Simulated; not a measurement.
# MgO: relaxing cell and atoms and single point, part 2 of 2

Aim: for MgO, 4 runs in a chain (relaxing cell and atoms and single point).

DFT PBE, scalar-relativistic, plane waves, PAW, and further levels as typed in the inputs.

## (4) Relaxing cell and atoms: PBE, mesh 8×8×6

input.yaml

```yaml
crystal:
  lattice:
    - [2.866, 0.0, 0.0]
    - [0.0, 2.866, 0.0]
    - [0.0, 0.0, 4.35]
  atoms:
    - { symbol: Mg, position: [0.0, 0.0, 0.0] }
    - { symbol: O, position: [0.5, 0.5, 0.0] }
    - { symbol: Mg, position: [0.5, 0.5, 0.5] }
    - { symbol: O, position: [0.0, 0.0, 0.5] }
scf:
  occupations: { method: fixed }
output:
  forces: true
  stress: true
  eigenvalues: true
hamiltonian:
  xc: pbe
kpoints:
  mp_grid: { grid: [8, 8, 6] }
relax:
  f_tol: 0.005
  cell: { stress_tol: 0.05, fix: [a, b, angles] }
```

The run is started by

```
$ dft run input.yaml --threads 4 --pin off --max-ram 8192MiB --backend cpu --events-out ev --progress --plain --runs-dir out
```

Log:

```text
Warning: RAYON_NUM_THREADS=4 ignored (pool sized by the plan → 4); use --threads N
Engine: dft, aarch64-unknown-linux-gnu
Pseudopotentials: kind: paw
Pseudopotential: Mg, paw, valence charge 10, recommended cutoff 420 eV (normal), Mg.paw
Pseudopotential: O, paw, valence charge 6, recommended cutoff 420 eV (normal), O.paw
Functional definition: PBE
  parameter kappa = 0.804
  parameter beta = 0.06672455060314922
  exchange = pbe_x(kappa = kappa, mu = beta*pi^2/3)
  correlation = pbe_c(beta = beta)
Crystal: 4 atoms, lattice volume = 35.731 Å³
Basis set: ecut = 420 eV, 683 PW (Γ), exchange–correlation on 40×40×60 points (8 copies of the dense FFT grid, shifted against one another)
Bands: 20, of which v1, the nominal top of the filled ones, is band 16 counted from 1 (15 counted from 0)
Symmetry: 32 space group operations
Space group: I4/mmm (ITA 139), of the structure as read, at distance tolerance 3.3e-5 Å
k-points: 60 of 384
Non-local potential: Mg, projectors of the file, l = 0: 3, l = 1: 2, l = 2: 1
Non-local potential: O, projectors of the file, l = 0: 2, l = 1: 2, l = 2: 1
PAW form: soft (Blöchl's): semilocal exchange-correlation on the pseudo side does not see the compensation charge
PAW one-centre angular grid: Mg, 110 points (default); XC on 64 Gauss nodes
PAW one-centre angular grid: O, 110 points (default); XC on 64 Gauss nodes
Initial density: superposition of atomic densities (neutral atoms: chi_scale 0, normalization atom), corrected by the library's trained network
Initial wavefunctions: pseudopotential atomic-orbital guess
Functional: x = pbe(κ = 0.804, μ = 0.2195149727645171), c = pbe(β = 0.06672455060314922)
SCF iter   1: F=—  HF=-4988.080503 eV  |F-HF|=—  |Δ(HF+E_count)|=         —  Δρ=1.02e-3  dr2=2.04e-4  ethr=1.77e-3  ⟨swp⟩=4.6  Hψ=4962  notcnv=0  defer=89
preconditioner: auto → none  [insulator: Δε(μ)=5.072 eV  Ē_g=16.338 eV  n_scr=14 (ndim 8)  ℏωp=24.8 eV  f_vac=0.000  ε∞_Penn≈3.3]
SCF iter   2: F=—  HF=-4988.080505 eV  |F-HF|=—  |Δ(HF+E_count)|=   1.67e-6  Δρ=5.47e-4  dr2=3.77e-5  ethr=6.37e-7  ⟨swp⟩=2.3  Hψ=2747  notcnv=0  defer=118
SCF iter   3: F=—  HF=-4988.080146 eV  |F-HF|=—  |Δ(HF+E_count)|=   3.58e-4  Δρ=2.72e-4  dr2=6.84e-6  ethr=1.18e-7  ⟨swp⟩=2.1  Hψ=2007  notcnv=0  defer=104
SCF iter   4: F=—  HF=-4988.080188 eV  |F-HF|=—  |Δ(HF+E_count)|=   4.18e-5  Δρ=1.54e-4  dr2=4.10e-6  ethr=2.14e-8  ⟨swp⟩=2.0  Hψ=2160  notcnv=0  defer=118
SCF iter   5: F=—  HF=-4988.080185 eV  |F-HF|=—  |Δ(HF+E_count)|=   2.68e-6  Δρ=4.39e-5  dr2=2.28e-7  ethr=1.28e-8  ⟨swp⟩=2.0  Hψ=2061  notcnv=0  defer=118
SCF iter   6: F=-4988.080185 eV  HF=-4988.080185 eV  |F-HF|=1.89e-10  |Δ(HF+E_count)|=   3.04e-7  Δρ=2.41e-6  dr2=5.59e-10  ethr=3.13e-10  ⟨swp⟩=6.7  Hψ=5654  notcnv=0
SCF 1 converged in 6 iterations: F = -4988.080185 eV  dr2 = 5.59e-10
relax step   1: F+E_penalty+E_count = -4988.08018494 eV  Δ(F+E_penalty+E_count) = +0.000e0 eV  max|allowed force component| = 5.545e-29 eV/Å  Δτ_max = 0.0000 Å  P = +14.700 GPa  Ω = 35.731 Å³  fix = [a, b, alpha, beta, gamma]  reactions: a +20.479, b +20.479 GPa  (6 SCF iters, dr2 threshold 1.00e-7 eV, accepted)
Crystal: 4 atoms, lattice volume = 35.851 Å³
Basis set: ecut = 420 eV, 691 PW (Γ), exchange–correlation on 40×40×60 points (8 copies of the dense FFT grid, shifted against one another)
Initial density: handed on by an earlier stage of this run
Initial wavefunctions: those handed on with the density
iter 1 solved again at ethr=1.07e-7 eV; its pass at ethr=3.10e-3 eV (dr2=3.41e-5 eV) is discarded
SCF iter   1: F=—  HF=-4988.082155 eV  |F-HF|=—  |Δ(HF+E_count)|=         —  Δρ=4.20e-4  dr2=4.32e-5  ethr=1.07e-7  ⟨swp⟩=2.0  Hψ=5668  notcnv=0  defer=111
preconditioner: auto → none  [insulator: Δε(μ)=5.035 eV  Ē_g=16.306 eV  n_scr=14 (ndim 8)  ℏωp=24.8 eV  f_vac=0.000  ε∞_Penn≈3.3]
SCF iter   2: F=—  HF=-4988.081747 eV  |F-HF|=—  |Δ(HF+E_count)|=   4.08e-4  Δρ=1.81e-4  dr2=7.77e-6  ethr=1.07e-7  ⟨swp⟩=2.0  Hψ=1870  notcnv=0  defer=112
SCF iter   3: F=—  HF=-4988.081745 eV  |F-HF|=—  |Δ(HF+E_count)|=   1.22e-6  Δρ=8.67e-5  dr2=1.94e-6  ethr=2.43e-8  ⟨swp⟩=2.0  Hψ=1563  notcnv=0  defer=112
SCF iter   4: F=-4988.081745 eV  HF=-4988.081745 eV  |F-HF|=1.16e-8  |Δ(HF+E_count)|=   1.70e-7  Δρ=1.10e-5  dr2=1.50e-8  ethr=1.25e-9  ⟨swp⟩=4.8  Hψ=5229  notcnv=0
SCF 2 converged in 4 iterations: F = -4988.081745 eV  dr2 = 1.50e-8
relax step   2: F+E_penalty+E_count = -4988.08174529 eV  Δ(F+E_penalty+E_count) = -1.560e-3 eV  max|allowed force component| = 6.718e-30 eV/Å  Δτ_max = 0.0000 Å  P = +14.156 GPa  Ω = 35.851 Å³  energy of the carried Pulay correction = -4.782e-4 eV  fix = [a, b, alpha, beta, gamma]  reactions: a +20.093, b +20.093 GPa  (4 SCF iters, dr2 threshold 4.00e-7 eV, accepted)
Crystal: 4 atoms, lattice volume = 36.171 Å³
Basis set: ecut = 420 eV, 699 PW (Γ), exchange–correlation on 40×40×60 points (8 copies of the dense FFT grid, shifted against one another)
iter 1 solved again at ethr=9.38e-7 eV; its pass at ethr=3.10e-3 eV (dr2=3.00e-4 eV) is discarded
SCF iter   1: F=—  HF=-4988.083358 eV  |F-HF|=—  |Δ(HF+E_count)|=         —  Δρ=1.06e-3  dr2=2.81e-4  ethr=9.38e-7  ⟨swp⟩=1.9  Hψ=6030  notcnv=0  defer=107
preconditioner: auto → none  [insulator: Δε(μ)=4.927 eV  Ē_g=16.213 eV  n_scr=14 (ndim 8)  ℏωp=24.7 eV  f_vac=0.000  ε∞_Penn≈3.3]
SCF iter   2: F=—  HF=-4988.082883 eV  |F-HF|=—  |Δ(HF+E_count)|=   4.74e-4  Δρ=4.61e-4  dr2=5.01e-5  ethr=8.78e-7  ⟨swp⟩=2.0  Hψ=1762  notcnv=0  defer=117
SCF iter   3: F=—  HF=-4988.082877 eV  |F-HF|=—  |Δ(HF+E_count)|=   6.36e-6  Δρ=2.24e-4  dr2=1.31e-5  ethr=1.56e-7  ⟨swp⟩=2.0  Hψ=1556  notcnv=0  defer=117
SCF iter   4: F=-4988.082876 eV  HF=-4988.082876 eV  |F-HF|=8.22e-8  |Δ(HF+E_count)|=   1.06e-6  Δρ=2.86e-5  dr2=1.01e-7  ethr=1.25e-9  ⟨swp⟩=6.4  Hψ=6196  notcnv=0
SCF 3 converged in 4 iterations: F = -4988.082876 eV  dr2 = 1.01e-7
relax step   3: F+E_penalty+E_count = -4988.08287581 eV  Δ(F+E_penalty+E_count) = -1.131e-3 eV  max|allowed force component| = 3.803e-30 eV/Å  Δτ_max = 0.0000 Å  P = +12.777 GPa  Ω = 36.171 Å³  energy of the carried Pulay correction = -1.740e-3 eV  fix = [a, b, alpha, beta, gamma]  reactions: a +19.092, b +19.092 GPa  (4 SCF iters, dr2 threshold 4.00e-7 eV, accepted)
Crystal: 4 atoms, lattice volume = 36.194 Å³
iter 1 solved again at ethr=4.11e-9 eV; its pass at ethr=3.10e-3 eV (dr2=1.32e-6 eV) is discarded
SCF iter   1: F=—  HF=-4988.083213 eV  |F-HF|=—  |Δ(HF+E_count)|=         —  Δρ=8.02e-5  dr2=1.52e-6  ethr=4.11e-9  ⟨swp⟩=2.0  Hψ=5567  notcnv=0
preconditioner: auto → none  [insulator: Δε(μ)=4.925 eV  Ē_g=16.206 eV  n_scr=14 (ndim 8)  ℏωp=24.7 eV  f_vac=0.000  ε∞_Penn≈3.3]
SCF iter   2: F=—  HF=-4988.082797 eV  |F-HF|=—  |Δ(HF+E_count)|=   4.16e-4  Δρ=4.27e-5  dr2=3.72e-7  ethr=4.11e-9  ⟨swp⟩=2.0  Hψ=2160  notcnv=0  defer=22
SCF iter   3: F=—  HF=-4988.082797 eV  |F-HF|=—  |Δ(HF+E_count)|=   7.82e-8  Δρ=1.97e-5  dr2=1.04e-7  ethr=1.16e-9  ⟨swp⟩=2.1  Hψ=1569  notcnv=0  defer=23
SCF iter   4: F=-4988.082797 eV  HF=-4988.082797 eV  |F-HF|=2.59e-10  |Δ(HF+E_count)|=   2.55e-8  Δρ=2.54e-6  dr2=9.19e-10  ethr=1.69e-10  ⟨swp⟩=5.9  Hψ=4860  notcnv=0
SCF 4 converged in 4 iterations: F = -4988.082797 eV  dr2 = 9.19e-10
relax step   4: F+E_penalty+E_count = -4988.08279715 eV  Δ(F+E_penalty+E_count) = +7.866e-5 eV  max|allowed force component| = 2.238e-29 eV/Å  Δτ_max = 0.0000 Å  P = +12.683 GPa  Ω = 36.194 Å³  energy of the carried Pulay correction = -1.829e-3 eV  fix = [a, b, alpha, beta, gamma]  reactions: a +19.022, b +19.022 GPa  (4 SCF iters, dr2 threshold 5.42e-8 eV, accepted)
Initial wavefunctions: pseudopotential atomic-orbital guess (no wavefunctions were taken with the density)
iter 1 solved again at ethr=4.49e-8 eV; its pass at ethr=3.10e-3 eV (dr2=1.44e-5 eV) is discarded
SCF iter   1: F=—  HF=-4988.085122 eV  |F-HF|=—  |Δ(HF+E_count)|=         —  Δρ=1.68e-4  dr2=9.43e-7  ethr=4.49e-8  ⟨swp⟩=3.6  Hψ=8426  notcnv=0  defer=118
SCF iter   2: F=—  HF=-4988.084739 eV  |F-HF|=—  |Δ(HF+E_count)|=   3.83e-4  Δρ=8.25e-5  dr2=2.66e-7  ethr=2.95e-9  ⟨swp⟩=2.0  Hψ=2163  notcnv=0  defer=92
SCF iter   3: F=—  HF=-4988.084746 eV  |F-HF|=—  |Δ(HF+E_count)|=   7.06e-6  Δρ=2.81e-5  dr2=5.78e-8  ethr=8.31e-10  ⟨swp⟩=2.0  Hψ=1680  notcnv=0  defer=98
SCF iter   4: F=—  HF=-4988.084747 eV  |F-HF|=—  |Δ(HF+E_count)|=   6.69e-7  Δρ=4.01e-6  dr2=2.29e-9  ethr=1.81e-10  ⟨swp⟩=2.0  Hψ=1680  notcnv=0  defer=99
SCF iter   5: F=—  HF=-4988.084747 eV  |F-HF|=—  |Δ(HF+E_count)|=  4.00e-11  Δρ=1.49e-6  dr2=1.89e-10  ethr=7.17e-12  ⟨swp⟩=2.3  Hψ=1950  notcnv=0  defer=99
SCF iter   6: F=-4988.084747 eV  HF=-4988.084747 eV  |F-HF|=1.36e-11  |Δ(HF+E_count)|=  8.01e-10  Δρ=1.56e-7  dr2=1.71e-12  ethr=1.00e-12  ⟨swp⟩=6.3  Hψ=5378  notcnv=0
SCF 5 converged in 6 iterations: F = -4988.084747 eV  dr2 = 1.71e-12
relax step   5: F+E_penalty+E_count = -4988.08474658 eV  Δ(F+E_penalty+E_count) = -1.949e-3 eV  max|allowed force component| = 3.515e-29 eV/Å  Δτ_max = 0.0000 Å  P = +12.793 GPa  Ω = 36.194 Å³  fix = [a, b, alpha, beta, gamma]  reactions: a +19.085, b +19.085 GPa  stress off target by 2.09e-1 GPa on what of the cell is left free  SCF on the basis re-selected at this cell (its energy is not comparable with the rows above)  (6 SCF iters)
basis re-selected at this cell: Δ(F+E_penalty+E_count) = -1.949e-3 eV, ΔP = +0.110 GPa vs the last step (what re-selecting the basis moved, of the pressure what is left beyond the Pulay correction that the steps carried, after the strain that the cell walked since its last selection, with what the two solves' SCF thresholds leave and, on support functions, any second-order correction that the steps lacked; it is no measure of the basis error at this ecutwfc). This SCF's stress stands 2.09e-1 GPa from its target on what of the cell is left free (relax.cell.stress_tol is 5.00e-2 GPa) and its largest allowed force component is 3.52e-29 eV/Å (relax.f_tol is 5.00e-3 eV/Å): not within both, so this SCF does not close the relaxation
Crystal: 4 atoms, lattice volume = 36.227 Å³
iter 1 solved again at ethr=6.98e-9 eV; its pass at ethr=3.10e-3 eV (dr2=2.23e-6 eV) is discarded
SCF iter   1: F=—  HF=-4988.085042 eV  |F-HF|=—  |Δ(HF+E_count)|=         —  Δρ=1.10e-4  dr2=2.84e-6  ethr=6.98e-9  ⟨swp⟩=2.8  Hψ=6039  notcnv=0
preconditioner: auto → none  [insulator: Δε(μ)=4.914 eV  Ē_g=16.196 eV  n_scr=14 (ndim 8)  ℏωp=24.7 eV  f_vac=0.000  ε∞_Penn≈3.3]
SCF iter   2: F=—  HF=-4988.084633 eV  |F-HF|=—  |Δ(HF+E_count)|=   4.09e-4  Δρ=4.99e-5  dr2=6.02e-7  ethr=6.98e-9  ⟨swp⟩=2.0  Hψ=2160  notcnv=0  defer=32
SCF iter   3: F=—  HF=-4988.084633 eV  |F-HF|=—  |Δ(HF+E_count)|=   6.63e-8  Δρ=2.42e-5  dr2=1.56e-7  ethr=1.88e-9  ⟨swp⟩=2.1  Hψ=1619  notcnv=0  defer=33
SCF iter   4: F=-4988.084633 eV  HF=-4988.084633 eV  |F-HF|=3.27e-11  |Δ(HF+E_count)|=   4.92e-9  Δρ=3.34e-6  dr2=1.49e-9  ethr=3.40e-10  ⟨swp⟩=6.0  Hψ=4857  notcnv=0
SCF 6 converged in 4 iterations: F = -4988.084633 eV  dr2 = 1.49e-9
relax step   6: F+E_penalty+E_count = -4988.08463298 eV  Δ(F+E_penalty+E_count) = +1.136e-4 eV  max|allowed force component| = 5.140e-30 eV/Å  Δτ_max = 0.0000 Å  P = +12.661 GPa  Ω = 36.227 Å³  energy of the carried Pulay correction = -1.359e-4 eV  fix = [a, b, alpha, beta, gamma]  reactions: a +18.988, b +18.988 GPa  (4 SCF iters, dr2 threshold 1.09e-7 eV, accepted)
iter 1 solved again at ethr=3.97e-8 eV; its pass at ethr=3.10e-3 eV (dr2=1.27e-5 eV) is discarded
SCF iter   1: F=—  HF=-4988.085185 eV  |F-HF|=—  |Δ(HF+E_count)|=         —  Δρ=1.91e-5  dr2=3.00e-8  ethr=3.97e-8  ⟨swp⟩=3.5  Hψ=8381  notcnv=0  defer=118
SCF iter   2: F=—  HF=-4988.084776 eV  |F-HF|=—  |Δ(HF+E_count)|=   4.10e-4  Δρ=1.23e-5  dr2=1.49e-8  ethr=9.38e-11  ⟨swp⟩=3.0  Hψ=2945  notcnv=0  defer=92
SCF iter   3: F=—  HF=-4988.084776 eV  |F-HF|=—  |Δ(HF+E_count)|=   9.64e-9  Δρ=7.44e-6  dr2=4.14e-9  ethr=4.66e-11  ⟨swp⟩=3.0  Hψ=2204  notcnv=0  defer=92
SCF iter   4: F=—  HF=-4988.084776 eV  |F-HF|=—  |Δ(HF+E_count)|=   1.17e-8  Δρ=3.63e-6  dr2=1.36e-9  ethr=1.29e-11  ⟨swp⟩=2.1  Hψ=1960  notcnv=0  defer=92
SCF iter   5: F=-4988.084776 eV  HF=-4988.084776 eV  |F-HF|=8.19e-12  |Δ(HF+E_count)|=   2.70e-9  Δρ=2.64e-7  dr2=1.14e-11  ethr=1.00e-12  ⟨swp⟩=5.2  Hψ=6500  notcnv=0
SCF 7 converged in 5 iterations: F = -4988.084776 eV  dr2 = 1.14e-11
relax step   7: F+E_penalty+E_count = -4988.08477575 eV  Δ(F+E_penalty+E_count) = -1.428e-4 eV  max|allowed force component| = 9.861e-30 eV/Å  Δτ_max = 0.0000 Å  P = +12.664 GPa  Ω = 36.227 Å³  fix = [a, b, alpha, beta, gamma]  reactions: a +18.988, b +18.988 GPa  stress off target by 1.71e-2 GPa on what of the cell is left free  SCF on the basis re-selected at this cell (its energy is not comparable with the rows above)  (5 SCF iters)
basis re-selected at this cell: Δ(F+E_penalty+E_count) = -1.428e-4 eV, ΔP = +0.003 GPa vs the last step (what re-selecting the basis moved, of the pressure what is left beyond the Pulay correction that the steps carried, after the strain that the cell walked since its last selection, with what the two solves' SCF thresholds leave and, on support functions, any second-order correction that the steps lacked; it is no measure of the basis error at this ecutwfc). This SCF's stress stands 1.71e-2 GPa from its target on what of the cell is left free (relax.cell.stress_tol is 5.00e-2 GPa) and its largest allowed force component is 9.86e-30 eV/Å (relax.f_tol is 5.00e-3 eV/Å): within both
SCF converged after 5 iterations
Free energy (F): -4988.084776 eV
Harris-Foulkes:  -4988.084776 eV  (|F-HF|=8.19e-12)
Internal energy: -4988.084776 eV  (E = F + TS)
E sigma→0 (E₀):  -4988.084776 eV
Fermi energy:    8.591546 eV
--- Per-component energies (eV) ---
  E_band       = -571.739940
  E_kinetic    = 514.075864
  E_local      = -3177.755279  (includes V_loc(G=0)·N_el)
  E_nonlocal   = 285.856274
  E_hartree    = 1100.648533
  E_xc         = -211.300853
  E_vxc        = -270.843044  (∫ρ·V_xc dr)
  E_paw        = -899.948712  (= ΣΔE_a)
  E_vpaw       = -124.375888  (= ΣTr[D̂ρ^β])
  E_aug_tail   = 0.005027  (compensation charges beyond the density's cutoff)
  E_ewald      = -2599.665629
  E_smearing   = -0.000000  (= −TS)
  E_closure    = -0.000000  (closes the sum)
  Σ components = -4988.084776   (vs F -4988.084776, Δ=0.00e0)
--- Forces (eV/Å), atoms counted from 1 ---
  atom   1  Mg    -0.00000000    -0.00000000    -0.00000000
  atom   2  O      0.00000000    -0.00000000     0.00000000
  atom   3  Mg     0.00000000    -0.00000000    -0.00000000
  atom   4  O      0.00000000     0.00000000     0.00000000
  max |Σ_I F_I| component: 1.42e-29 eV/Å
--- Stress (GPa, compression-positive) ---
       18.987959      -0.000000      -0.000000
       -0.000000      18.987959      -0.000000
       -0.000000      -0.000000       0.017066
  P = ⅓ Tr σ = 12.6643 GPa (126.643 kbar)
--- Band table (eV; the first three rows and the last of 60) ---
  k-point 0: bands = ["-63.6352", "-63.6244", "-30.4611", "-30.3845", "-30.3599", "-30.3599", "-30.3357", "-30.3357", "-8.9082", "-7.4624", "4.1500", "7.3806", "7.3806", "8.4637", "8.4637", "8.5915", "13.5052", "18.3220", "19.0597", "21.2106"]
  k-point 1: bands = ["-63.6345", "-63.6252", "-30.4563", "-30.3900", "-30.3583", "-30.3583", "-30.3374", "-30.3374", "-8.8176", "-7.5664", "4.3488", "7.4435", "7.4435", "8.0543", "8.3791", "8.3791", "14.1129", "18.5265", "18.9059", "21.3177"]
  k-point 2: bands = ["-63.6325", "-63.6271", "-30.4430", "-30.4047", "-30.3539", "-30.3539", "-30.3418", "-30.3418", "-8.5660", "-7.8447", "4.9267", "6.9517", "7.6208", "7.6208", "8.1587", "8.1587", "15.4294", "18.1619", "19.1365", "21.4934"]
  k-point 59: bands = ["-63.6198", "-63.6198", "-30.4117", "-30.4117", "-30.4038", "-30.4038", "-30.4038", "-30.4038", "-7.1641", "-7.1641", "5.4187", "5.4187", "5.4187", "5.4187", "6.9768", "6.9768", "20.2851", "20.2851", "20.2851", "20.2851"]
--- Relaxed structure (5 steps of the walk, 5 accepted, 2 SCFs on fresh bases) ---
  F+E_penalty+E_count = -4988.08477575 eV   max|allowed force component| = 9.861e-30 eV/Å   (the final SCF, on the basis selected at the relaxed cell)
  cell:  # Å, volume = 36.2270 Å³
    - [2.866, 2.403694272655448e-128, -1.0964599325071846e-111]
    - [2.403694272655448e-128, 2.866, -1.1221702740496721e-127]
    - [-1.6642012234494948e-111, -1.7032242470746939e-127, 4.410418373569662]
  atoms:
    - { symbol: Mg, position: [4.774792503723671e-47, 2.4590181394176904e-47, -3.0652617438409076e-47] }
    - { symbol: O, position: [0.5, 0.5, 3.0731264308039376e-47] }
    - { symbol: Mg, position: [0.5, 0.5, 0.5000000000000001] }
    - { symbol: O, position: [-1.336941901042628e-47, -2.1247826641570336e-47, 0.5000000000000001] }
```

Wall time 4.4 s (4 threads of Arm Neoverse V2, shared host); peak memory 0.31 GiB.

Step by step:

| step | E - E(step 1) (eV/cell) | largest force component (eV/Å) | pressure (GPa) | volume (Å³) |
| --- | --- | --- | --- | --- |
| 1 | 0.0000 | 0.0000 | 14.70 | 35.73 |
| 2 | -0.0016 | 0.0000 | 14.16 | 35.85 |
| 3 | -0.0027 | 0.0000 | 12.78 | 36.17 |
| 4 | -0.0026 | 0.0000 | 12.68 | 36.19 |
| 5 | -0.0046 | 0.0000 | 12.79 | 36.19 |
| 6 | -0.0044 | 0.0000 | 12.66 | 36.23 |
| 7 | -0.0046 | 0.0000 | 12.66 | 36.23 |

Step 1 is the start. Steps 5, 7 each repeat the geometry before them on a plane-wave basis chosen anew, so the energy can jump there without any move.

|  | before | after | change |
| --- | --- | --- | --- |
| a (Å) | 2.866 | 2.866 | 0.0 % |
| b (Å) | 2.866 | 2.866 | 0.0 % |
| c (Å) | 4.350 | 4.410 | +1.4 % |
| volume (Å³/atom) | 8.93 | 9.06 | +1.4 % |
| shortest distance (Å) | 2.027 | 2.027 | 0.0 % |
| space group (0.01 Å) | I4/mmm | I4/mmm | same |

The run keeps the 32 symmetry operations of the start, so it could not have lowered the symmetry.

## (5) Single point: HSE06, mesh 6×6×4

It takes the final geometry of step 4.

input.yaml

```yaml
crystal:
  lattice:
    - [2.866, 0.0, 0.0]
    - [0.0, 2.866, 0.0]
    - [0.0, 0.0, 4.4104183736]
  atoms:
    - { symbol: Mg, position: [0.0, 0.0, 0.0] }
    - { symbol: O, position: [0.5, 0.5, 0.0] }
    - { symbol: Mg, position: [0.5, 0.5, 0.5] }
    - { symbol: O, position: [0.0, 0.0, 0.5] }
scf:
  occupations: { method: fixed }
output:
  eigenvalues: true
hamiltonian:
  xc: hse06
kpoints:
  mp_grid: { grid: [6, 6, 4] }
```

The run is started by

```
$ dft run input.yaml --threads 4 --pin off --max-ram 8192MiB --backend cpu --events-out ev --progress --plain --runs-dir out
```

Log, shortened:

```text
Warning: RAYON_NUM_THREADS=4 ignored (pool sized by the plan → 4); use --threads N
[...]
[... 4 set-up lines as earlier in the session ...]
[...]
Free energy (F): -4988.569177 eV
Frozen-core exchange: fock
[...]
E sigma→0 (E₀):  -4988.569177 eV
Fermi energy:    7.363358 eV
[...]
--- Band table (eV; the first three rows and the last of 30) ---
  k-point 0: bands = ["-69.2186", "-69.2076", "-34.1878", "-34.1111", "-34.0970", "-34.0970", "-34.0729", "-34.0729", "-11.7400", "-10.2220", "2.5917", "5.9951", "5.9951", "7.1753", "7.1753", "7.3634", "14.0021", "18.8235", "19.7815", "22.2401"]
[...]
```

It took 5.6 s on 4 threads of Arm Neoverse V2, shared host; peak memory 0.95 GiB.

## (6) The runs side by side

The summary covers parts 1 to 2.

| step | level | k mesh | volume (Å³/atom) | pressure (GPa) | energy above the lowest (meV/atom) | gap on the mesh (eV) | time |
| --- | --- | --- | --- | --- | --- | --- | --- |
| 2 | PBE | 8×8×6 | 9.62 | 0.0 | 0.0 | 4.46 | 4.7 s |
| 3 | HSE06 | 6×6×4 | 9.62 | n/a | 0.0 | 6.17 | 6.2 s |
| 4 | PBE | 8×8×6 | 9.06 | 12.7 | 48.2 | 4.91 | 4.4 s |
| 5 | HSE06 | 6×6×4 | 9.06 | n/a | 25.8 | 6.64 | 5.6 s |

Energies compare only among runs of one formula, size, charge, level and basis; each such set counts from its lowest member.

```
                           quantity                                                                      value
relaxed cell, step 2 (conventional)  a = 4.254 Å, b = 4.254 Å, c = 4.254 Å, α = 90.00°, β = 90.00°, γ = 90.00°
```

In words: Against the measured lattice constant a of MgO, 4.21322 Å (powder; “Study on Pyrolysis Characteristics of Phosphate Tailings under H2O Atmosphere”, 2024, pmc:11084758), the calculated 4.254 Å is off by +1.0 %. 4 values of this kind are on record (4.2118 to 4.21322 Å); this one was drawn at random among those near their median, those with a stated uncertainty first. That is the cell relaxed with PBE, without thermal expansion or zero-point motion.
